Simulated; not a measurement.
# C₃H₁₂InN: reading failed and doubtful runs

Aim: try 3 inputs for C₃H₁₂InN as typed, read how each ends, and find what has to change.

Method: the settings change from run to run; program: unnamed code, Gaussian basis.

**1. The relaxed structure**

The geometry comes from an earlier relaxation with PBE0-D4 in a triple-zeta def2 set; it is a stationary point, not always the lowest conformer. In takes a core potential in def2 sets; no spin-orbit term is included.

SMILES `C[N+](C)(C)[InH3-]`, 17 atoms, charge 0, spin multiplicity 1.

Atoms are counted from 1 here; the program's logs count them from 0.

Bond lengths: C1–N2 1.460 Å, C1–H6 1.091 Å, C1–H7 1.099 Å, C1–H8 1.091 Å, N2–C3 1.460 Å, N2–C4 1.460 Å, N2–In5 2.386 Å, C3–H9 1.091 Å, C3–H10 1.091 Å, C3–H11 1.099 Å, C4–H12 1.091 Å, C4–H13 1.099 Å, C4–H14 1.091 Å, In5–H15 1.739 Å, In5–H16 1.739 Å, In5–H17 1.739 Å. Angles: N2–C1–H6 109.5°, N2–C1–H7 111.1°, N2–C1–H8 109.5°, H6–C1–H7 109.0°, H6–C1–H8 108.6°, H7–C1–H8 109.0°, C1–N2–C3 110.5°, C1–N2–C4 110.5°, C1–N2–In5 108.5°, C3–N2–C4 110.5°, C3–N2–In5 108.4°, C4–N2–In5 108.5°, N2–C3–H9 109.5°, N2–C3–H10 109.5°, N2–C3–H11 111.1°, H9–C3–H10 108.6°, H9–C3–H11 109.0°, H10–C3–H11 109.0° and more.

**2. Input 1**

in.yaml reads:

```yaml
crystal:
  periodic: [false, false, false]
  atoms:
    - {symbol: C, position_ang: [-0.456598, 0.411021, -1.498235]}
    - {symbol: N, position_ang: [0.047715, -0.168336, -0.037956]}
    - {symbol: C, position_ang: [1.160817, 0.673987, 0.251370]}
    - {symbol: C, position_ang: [0.258466, -1.639242, -0.133583]}
    - {symbol: In, position_ang: [-1.405958, 0.691528, 1.364906]}
    - {symbol: H, position_ang: [-0.327062, 1.281709, -1.497730]}
    - {symbol: H, position_ang: [0.389617, -0.336011, -2.223822]}
    - {symbol: H, position_ang: [-1.353527, -0.087113, -1.546463]}
    - {symbol: H, position_ang: [1.613275, 0.212004, 1.316678]}
    - {symbol: H, position_ang: [1.525159, 1.486176, 0.167725]}
    - {symbol: H, position_ang: [2.185330, 0.058406, -0.159366]}
    - {symbol: H, position_ang: [0.262328, -1.922358, 1.024332]}
    - {symbol: H, position_ang: [0.887349, -2.193198, -0.608944]}
    - {symbol: H, position_ang: [-0.769357, -1.799982, -0.343588]}
    - {symbol: H, position_ang: [-1.238307, 2.945838, 0.824864]}
    - {symbol: H, position_ang: [-2.754589, -0.130141, 0.776077]}
    - {symbol: H, position_ang: [-0.889338, 0.090105, 2.996169]}
basis:
  gaussian: {orbitals: ANO-RCC-VTZP}
magnetization: {spin_polarized: true, initial_magnetization: 0}
hamiltonian: {xc: {name: B2PLYP}, dispersion: rvv10}
output: {forces: true}
```

Started as:

```sh
dft run in.yaml --threads 4 --pin off --events-out ev --progress --plain --max-ram 11315MiB
```

Standard output:

```text
Error: invalid value for `hamiltonian.dispersion`: this functional's text states its nonlocal part
```

Wall time 0.05 s (4 threads of Arm Neoverse V2, shared host).

**Diagnosis.** Refused before any calculation. The dispersion term doesn't go with the functional. Its coordinates are also moved off the relaxed structure (shortest distance 0.88 Å, against 1.09 Å), and have to be restored too. Cure: leave the dispersion key out, or pick one that has parameters for this functional.

**3. Input 2**

in.yaml reads:

```yaml
crystal:
  periodic: [false, false, false]
  atoms:
    - {symbol: C, position_ang: [-0.477834, 0.519092, -3.364519]}
    - {symbol: N, position_ang: [0.348298, -0.110073, -0.125881]}
    - {symbol: C, position_ang: [2.957490, 1.146848, 0.638522]}
    - {symbol: C, position_ang: [0.549764, -3.439356, 0.169889]}
    - {symbol: In, position_ang: [-3.415302, 1.642488, 2.842627]}
    - {symbol: H, position_ang: [-0.711210, 2.939444, -3.662907]}
    - {symbol: H, position_ang: [1.080030, -0.311828, -4.834754]}
    - {symbol: H, position_ang: [-2.481951, -0.546548, -3.893930]}
    - {symbol: H, position_ang: [3.665785, 0.624327, 2.793155]}
    - {symbol: H, position_ang: [2.930624, 3.523422, 0.272292]}
    - {symbol: H, position_ang: [5.015074, 0.486198, -0.942885]}
    - {symbol: H, position_ang: [1.044777, -3.863140, 2.403160]}
    - {symbol: H, position_ang: [2.199797, -4.353104, -1.295003]}
    - {symbol: H, position_ang: [-1.541369, -4.337153, -0.424276]}
    - {symbol: H, position_ang: [-3.054840, 5.335945, 1.930727]}
    - {symbol: H, position_ang: [-6.329314, -0.256520, 1.477255]}
    - {symbol: H, position_ang: [-1.956196, 0.582994, 6.098936]}
basis:
  gaussian: {orbitals: def2-mTZVP}
hamiltonian: {xc: {name: revPBE0}}
scf: {lower_state_search: light}
output: {forces: true}
```

The command is unchanged.

Standard output:

```text
Functional definition: revPBE0
  name "revPBE0"
  cite "Zhang & Yang, Phys. Rev. Lett. 80, 890 (1998) doi:10.1103/PhysRevLett.80.890"
  cite "Adamo & Barone, J. Chem. Phys. 110, 6158 (1999) doi:10.1063/1.478522"
  cite "Perdew, Burke & Ernzerhof, Phys. Rev. Lett. 77, 3865 (1996) doi:10.1103/PhysRevLett.77.3865"
  parameter a = 0.25
  parameter kappa = 1.245
  parameter beta = 0.06672455060314922
  exchange = (1 - a)*pbe_x(kappa = kappa, mu = beta*pi^2/3) + a*exact_x
  correlation = pbe_c(beta = beta)
1551 factors; integrals over basis functions are off by at most 3.6e-4 eV
mean field evaluation 1: about -9826.3157 eV, gradient 1.1e2 eV
mean field evaluation 2: about -8917.6590 eV, gradient 2.0e2 eV
mean field evaluation 4: about -9839.0839 eV, gradient 9.9e1 eV
mean field evaluation 8: about -9839.1471 eV, gradient 9.9e1 eV
mean field evaluation 16: about -9903.6407 eV, gradient 2.5e0 eV
mean field evaluation 32: about -9903.7510 eV, gradient 1.2e-2 eV
mean field evaluation 64: about -9888.5779 eV, gradient 2.7e1 eV
mean field evaluation 96: about -9903.7514 eV, gradient 2.3e-1 eV
mean field evaluation 128: about -9903.3365 eV, gradient 6.3e0 eV
mean field evaluation 160: about -9903.4522 eV, gradient 5.1e-2 eV
mean field evaluation 192: about -9903.2841 eV, gradient 1.5e0 eV
mean field evaluation 224: about -9903.7229 eV, gradient 5.5e-2 eV
mean field -9903.75418005 eV, -363.9562531110 hartree, gradient 2.5e-6 eV, S^2 0.000000; 10 other end points of the search recorded, 0 dependent functions left out
the calculation of the forces begins
reference -9903.75427766 eV, -363.9562566984 hartree; 29, 29 occupied and 119, 119 virtual orbitals, 1551 factors
Total energy: -9903.75427766 eV, -363.9562566984 hartree
Atom 0 at    -0.477834     0.519092    -3.364519 Å, force    -0.436954    -0.092481    -1.790958 eV/Å
Atom 1 at     0.348298    -0.110073    -0.125881 Å, force     0.984696     0.017829    -0.106418 eV/Å
Atom 2 at     2.957490     1.146848     0.638522 Å, force     0.914715     0.739936     0.534803 eV/Å
Atom 3 at     0.549764    -3.439356     0.169889 Å, force    -0.092901    -1.438848     0.262085 eV/Å
Atom 4 at    -3.415302     1.642488     2.842627 Å, force    -0.153160     0.021293     0.166175 eV/Å
Atom 5 at    -0.711210     2.939444    -3.662907 Å, force     0.189380    -1.872992     0.245619 eV/Å
Atom 6 at     1.080030    -0.311828    -4.834754 Å, force    -1.578461     0.842729     1.528000 eV/Å
Atom 7 at    -2.481951    -0.546548    -3.893930 Å, force     1.949914     1.024919     0.534621 eV/Å
Atom 8 at     3.665785     0.624327     2.793155 Å, force    -0.779063     0.550732    -2.110377 eV/Å
Atom 9 at     2.930624     3.523422     0.272292 Å, force    -0.054549    -2.091995     0.407517 eV/Å
Atom 10 at     5.015074     0.486198    -0.942885 Å, force    -1.161091     0.285117     0.834131 eV/Å
Atom 11 at     1.044777    -3.863140     2.403160 Å, force    -0.487541     0.399267    -2.178684 eV/Å
Atom 12 at     2.199797    -4.353104    -1.295003 Å, force    -1.409374     0.805199     1.279037 eV/Å
Atom 13 at    -1.541369    -4.337153    -0.424276 Å, force     1.943304     0.841831     0.580137 eV/Å
Atom 14 at    -3.054840     5.335945     1.930727 Å, force    -0.039182    -0.448354     0.101699 eV/Å
Atom 15 at    -6.329314    -0.256520     1.477255 Å, force     0.413738     0.265316     0.185252 eV/Å
Atom 16 at    -1.956196     0.582994     6.098936 Å, force    -0.203473     0.150500    -0.472639 eV/Å
Dipole moment:    -0.294729     0.070420     0.262058 e Å
```

Wall time 23 s (4 threads of Arm Neoverse V2, shared host); peak memory 0.39 GiB.

What is wrong: The run converged, but a converged run isn't a right one. The geometry is stretched to more than twice its size. The shortest distance is 2.30 Å (C1–H7), against 1.09 Å in the relaxed molecule. Its coordinates are also moved off the relaxed structure (shortest distance 2.30 Å, against 1.09 Å), and have to be restored too. Its energy is no property of the relaxed molecule. Fix: use the relaxed coordinates.

**4. Input 3**

in.yaml reads:

```yaml
crystal:
  periodic: [false, false, false]
  atoms:
    - {symbol: C, position_ang: [-0.005844, -0.117986, -1.425708]}
    - {symbol: N, position_ang: [0.200538, 0.028972, -0.144726]}
    - {symbol: C, position_ang: [1.389251, 0.421943, 0.095873]}
    - {symbol: C, position_ang: [-0.042132, -1.584427, 0.194272]}
    - {symbol: In, position_ang: [-1.534107, 0.819122, 1.459307]}
    - {symbol: H, position_ang: [-0.170733, 1.444654, -1.656099]}
    - {symbol: H, position_ang: [0.308367, -0.278090, -2.110688]}
    - {symbol: H, position_ang: [-0.991826, -0.431025, -1.810248]}
    - {symbol: H, position_ang: [1.841539, 0.240949, 1.549514]}
    - {symbol: H, position_ang: [1.317546, 1.726882, 0.181825]}
    - {symbol: H, position_ang: [2.375811, 0.175681, -0.644196]}
    - {symbol: H, position_ang: [0.672651, -1.951279, 1.215651]}
    - {symbol: H, position_ang: [1.180323, -1.879622, -0.624954]}
    - {symbol: H, position_ang: [-0.882597, -2.028040, -0.437501]}
    - {symbol: H, position_ang: [-1.203461, 2.520023, 0.781818]}
    - {symbol: H, position_ang: [-2.968896, -0.280358, 0.899405]}
    - {symbol: H, position_ang: [-0.762786, 0.143058, 2.671954]}
basis:
  gaussian: {orbitals: x2c-TZVPPall, fitting: {mean_field: cc-pVTZ-jkfit}, point_charges: [{charge: -1.00, position_ang: [5.663, -0.980, 0.047]}]}
hamiltonian: {xc: {name: B2PLYP}, dispersion: d4}
accuracy: high
scf: {lower_state_search: light}
output: {forces: true}
```

Launched as before.

Standard output:

```text
Error: invalid value for `hamiltonian.dispersion`: no damping is tabulated for this functional; type it, or the functional that lends it
```

Run time: 0.05 s. Hardware: 4 threads of Arm Neoverse V2, shared host.

**Diagnosis.** Refused before any calculation. The dispersion term doesn't go with the functional. Its coordinates are also moved off the relaxed structure (shortest distance 0.77 Å, against 1.09 Å), and have to be restored too. Cure: leave the dispersion key out, or pick one that has parameters for this functional, and remove the point charge.

**5. How the tries ended**

| input | level | ended | cause | time |
| --- | --- | --- | --- | --- |
| 1 | B2PLYP/ANO-RCC-VTZP | refused | the dispersion term doesn't go with the functional | 0.05 s |
| 2 | revPBE0/def2-mTZVP | converged | the geometry is stretched to more than twice its size | 23 s |
| 3 | B2PLYP/x2c-TZVPPall | refused | the dispersion term doesn't go with the functional | 0.05 s |

**Reading.** 2 refused, 1 converged. A refusal costs next to no computing time. The dangerous case is the input that converges on a wrong geometry, charge, spin, basis or grid: often only a look at the input shows it.
